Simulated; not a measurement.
# Lu3SnC: equation of state with PBE

Crystal: Lu3SnC.

```
Lu Sn C
1.0
     4.72822    0.00000    0.00000
     0.00000    4.72822    0.00000
     0.00000    0.00000    4.72822
Lu Sn C
3 1 1
Direct
  0.00000 0.50000 0.50000
  0.50000 0.50000 0.00000
  0.50000 0.00000 0.50000
  0.00000 0.00000 0.00000
  0.50000 0.50000 0.50000
```

The cell comes from a database or a generator and needn't be the stable form of this composition.

```
Program             : unnamed code
Task                : equation of state
Functional          : PBE
Potentials or basis : built-in PAW
Cutoff              : 420 eV
Density cutoff      : 1680 eV
k mesh              : 6 × 6 × 6
Occupations         : fermi-dirac, width 0.05 eV
Spin                : no spin polarisation
```

```
Equilibrium volume                      : 21.45 Å³/atom
Bulk modulus                            : 89 GPa
Pressure derivative of the bulk modulus : 3.8
```

Energy against volume, from the lowest point:
| volume (Å³/atom) | energy (meV/atom) |
| --- | --- |
| 19.872 | 36.21 |
| 20.295 | 18.65 |
| 20.718 | 7.11 |
| 21.141 | 1.07 |
| 21.564 | 0.00 |
| 21.987 | 3.49 |
| 22.409 | 11.08 |

All runs of the series together: 40 s on 2 threads of Arm Neoverse V1, on a shared host.

Spin-orbit coupling is left out, which matters for the levels of Lu.
